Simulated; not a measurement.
**C₂F₂N₂O₂Si: inputs that go wrong**

3 inputs were typed for C₂F₂N₂O₂Si. Each is run as it stands; the log then has to tell whether the result can be used.

The runs use an electronic-structure code, Gaussian basis; the settings change from run to run.

**1. The relaxed structure**

The geometry comes from an earlier relaxation with PBE0-D4 in a triple-zeta def2 set; it is a stationary point, not always the lowest conformer.

SMILES `O=C=N[Si](F)(F)N=C=O`, 9 atoms, charge 0, spin multiplicity 1.

Atoms are counted from 1 here; the program's logs count them from 0.

Bond lengths: O1–C2 1.158 Å, C2–N3 1.197 Å, N3–Si4 1.670 Å, Si4–F5 1.572 Å, Si4–F6 1.572 Å, Si4–N7 1.670 Å, N7–C8 1.197 Å, C8–O9 1.158 Å. Angles: O1–C2–N3 177.9°, C2–N3–Si4 161.3°, N3–Si4–F5 109.9°, N3–Si4–F6 109.9°, N3–Si4–N7 109.7°, F5–Si4–F6 107.4°, F5–Si4–N7 109.9°, F6–Si4–N7 109.9°, Si4–N7–C8 161.3°, N7–C8–O9 177.9°.

**2. Attempt 1**

File in.yaml:

```yaml
crystal:
  periodic: [false, false, false]
  atoms:
    - {symbol: O, position_ang: [-3.783814, -0.622298, -0.846969]}
    - {symbol: C, position_ang: [-2.621932, -0.368094, -0.593680]}
    - {symbol: N, position_ang: [-1.414794, -0.150360, -0.321473]}
    - {symbol: Si, position_ang: [0.111619, 0.681368, -0.087677]}
    - {symbol: F, position_ang: [0.567106, 1.425608, -1.488665]}
    - {symbol: F, position_ang: [-0.057775, 1.853497, 1.061793]}
    - {symbol: N, position_ang: [1.342305, -0.466421, 0.406670]}
    - {symbol: C, position_ang: [2.449168, -0.947676, 0.755874]}
    - {symbol: O, position_ang: [3.501043, -1.454136, 1.096170]}
basis:
  gaussian: {orbitals: def2-TZVPD, final_grid: {core_spheres: 5, valence_spheres: 4, degree: 11}}
hamiltonian: {xc: {name: HF}}
correlation: {method: mp2, frozen_orbitals: {O: 9}}
```

The run is started by

```console
> dft run in.yaml --threads 4 --pin off --events-out ev --progress --plain --max-ram 11315MiB
```

The log of the run:

```text
Functional definition: HF
  name "HF"
  cite "Fock, Z. Phys. 61, 126 (1930) doi:10.1007/BF01340294"
  parent pbe
  exchange = exact_x
  correlation = 0
Error: "frozen_orbitals" has no count for C
```

Wall time 0.1 s (4 threads of AMD EPYC 7R43, shared host).

Diagnosis: The program refused the input. Frozen orbitals are typed for one element alone, and the program wants a count for each. Its coordinates are also moved off the relaxed structure (shortest distance 1.22 Å, against 1.16 Å), and have to be restored too. To mend it, leave frozen_orbitals out, or give every element a count that its core really has.

**3. Attempt 2**

File in.yaml:

```yaml
crystal:
  periodic: [false, false, false]
  atoms:
    - {symbol: O, position_ang: [-3.603633, -0.592665, -0.806637]}
    - {symbol: C, position_ang: [-2.497078, -0.350565, -0.565409]}
    - {symbol: N, position_ang: [-1.347423, -0.143200, -0.306165]}
    - {symbol: Si, position_ang: [0.106304, 0.648922, -0.083502]}
    - {symbol: F, position_ang: [0.540101, 1.357722, -1.417776]}
    - {symbol: F, position_ang: [-0.055024, 1.765236, 1.011232]}
    - {symbol: N, position_ang: [1.278386, -0.444211, 0.387305]}
    - {symbol: C, position_ang: [2.332541, -0.902548, 0.719880]}
    - {symbol: O, position_ang: [3.334327, -1.384891, 1.043971]}
basis:
  gaussian: {orbitals: def2-TZVPD}
magnetization: {spin_polarized: true, initial_magnetization: 6}
hamiltonian: {xc: {name: SPW92}, pseudopotentials: {relativity: scalar}}
```

Same command.

The log of the run (excerpt; [...] marks lines left out):

```text
Functional definition: SPW92
  name "SPW92"
  cite "Dirac, Proc. Camb. Phil. Soc. 26, 376 (1930) doi:10.1017/S0305004100016108"
  cite "Slater, Phys. Rev. 81, 385 (1951) doi:10.1103/PhysRev.81.385"
  cite "Perdew & Wang, Phys. Rev. B 45, 13244 (1992) doi:10.1103/PhysRevB.45.13244"
[...]
1743 factors; their error is unknown
[...]
mean field -22339.06064075 eV, -820.9453365883 hartree, gradient 2.8e-6 eV, S^2 12.005724; 7 other end points of the search recorded, 0 dependent functions left out
reference -22339.06068742 eV, -820.9453383036 hartree; 40, 34 occupied and 311, 317 virtual orbitals, 1743 factors
Total energy: -22339.06068742 eV, -820.9453383036 hartree
Relativity: scalar
```

Run time: 76 s. Hardware: 4 threads of AMD EPYC 7R43, shared host; peak memory 1.9 GiB.

What is wrong: The run converged, but a converged run isn't a right one. The spin is set far too high for this molecule. It asks for 6 unpaired electrons; the ground state has 0. Its energy belongs to an excited spin state, not the ground state. Fix: set initial_magnetization back to that of the ground state.

**4. Attempt 3**

File in.yaml:

```yaml
crystal:
  periodic: [false, false, false]
  atoms:
    - {symbol: O, position_ang: [-7.927992, -1.303863, -1.774602]}
    - {symbol: C, position_ang: [-5.493572, -0.771244, -1.243901]}
    - {symbol: N, position_ang: [-2.964331, -0.315039, -0.673563]}
    - {symbol: Si, position_ang: [0.233868, 1.427629, -0.183703]}
    - {symbol: F, position_ang: [1.188223, 2.986988, -3.119107]}
    - {symbol: F, position_ang: [-0.121053, 3.883518, 2.224710]}
    - {symbol: N, position_ang: [2.812448, -0.977264, 0.852071]}
    - {symbol: C, position_ang: [5.131590, -1.985606, 1.583736]}
    - {symbol: O, position_ang: [7.335519, -3.046761, 2.296737]}
basis:
  gaussian: {orbitals: cc-pVTZ-DK}
hamiltonian: {xc: {name: B97}}
```

Launched as before.

The log of the run (excerpt; [...] marks lines left out):

```text
Functional definition: B97
  name "B97"
  cite "Becke, J. Chem. Phys. 107, 8554 (1997) doi:10.1063/1.475007"
[...]
      + integral(e_c_pw_opposite_spin*poly(b97_u_opposite, cos0, cos1, cos2))
1597 factors; their error is unknown
[...]
mean field -22432.78924178 eV, -824.3897991447 hartree, gradient 2.9e-6 eV, S^2 0.000000; 10 other end points of the search recorded, 0 dependent functions left out
reference -22432.78927662 eV, -824.3898004251 hartree; 37, 37 occupied and 237, 237 virtual orbitals, 1597 factors
Total energy: -22432.78927662 eV, -824.3898004251 hartree
Relativity: scalar
```

Wall time 86 s (4 threads of AMD EPYC 7R43, shared host); peak memory 1.1 GiB.

**Diagnosis.** It ended without an error, which proves nothing about the input. The geometry is stretched to more than twice its size. The shortest distance is 2.55 Å (C8–O9), against 1.16 Å in the relaxed molecule. Its energy is no property of the relaxed molecule. To mend it, use the relaxed coordinates.

**5. Summary**

```tsv
attempt	level	ended	cause	time
1	MP2/def2-TZVPD	refused	frozen orbitals are typed for one element alone, and the program wants a count for each	0.1 s
2	SPW92/def2-TZVPD	converged	the spin is set far too high for this molecule	76 s
3	B97/cc-pVTZ-DK	converged	the geometry is stretched to more than twice its size	86 s
```

**Reading.** 1 refused, 2 converged. A refusal costs next to no computing time. The dangerous case is the input that converges on a wrong geometry, charge, spin, basis or grid: often only a look at the input shows it.
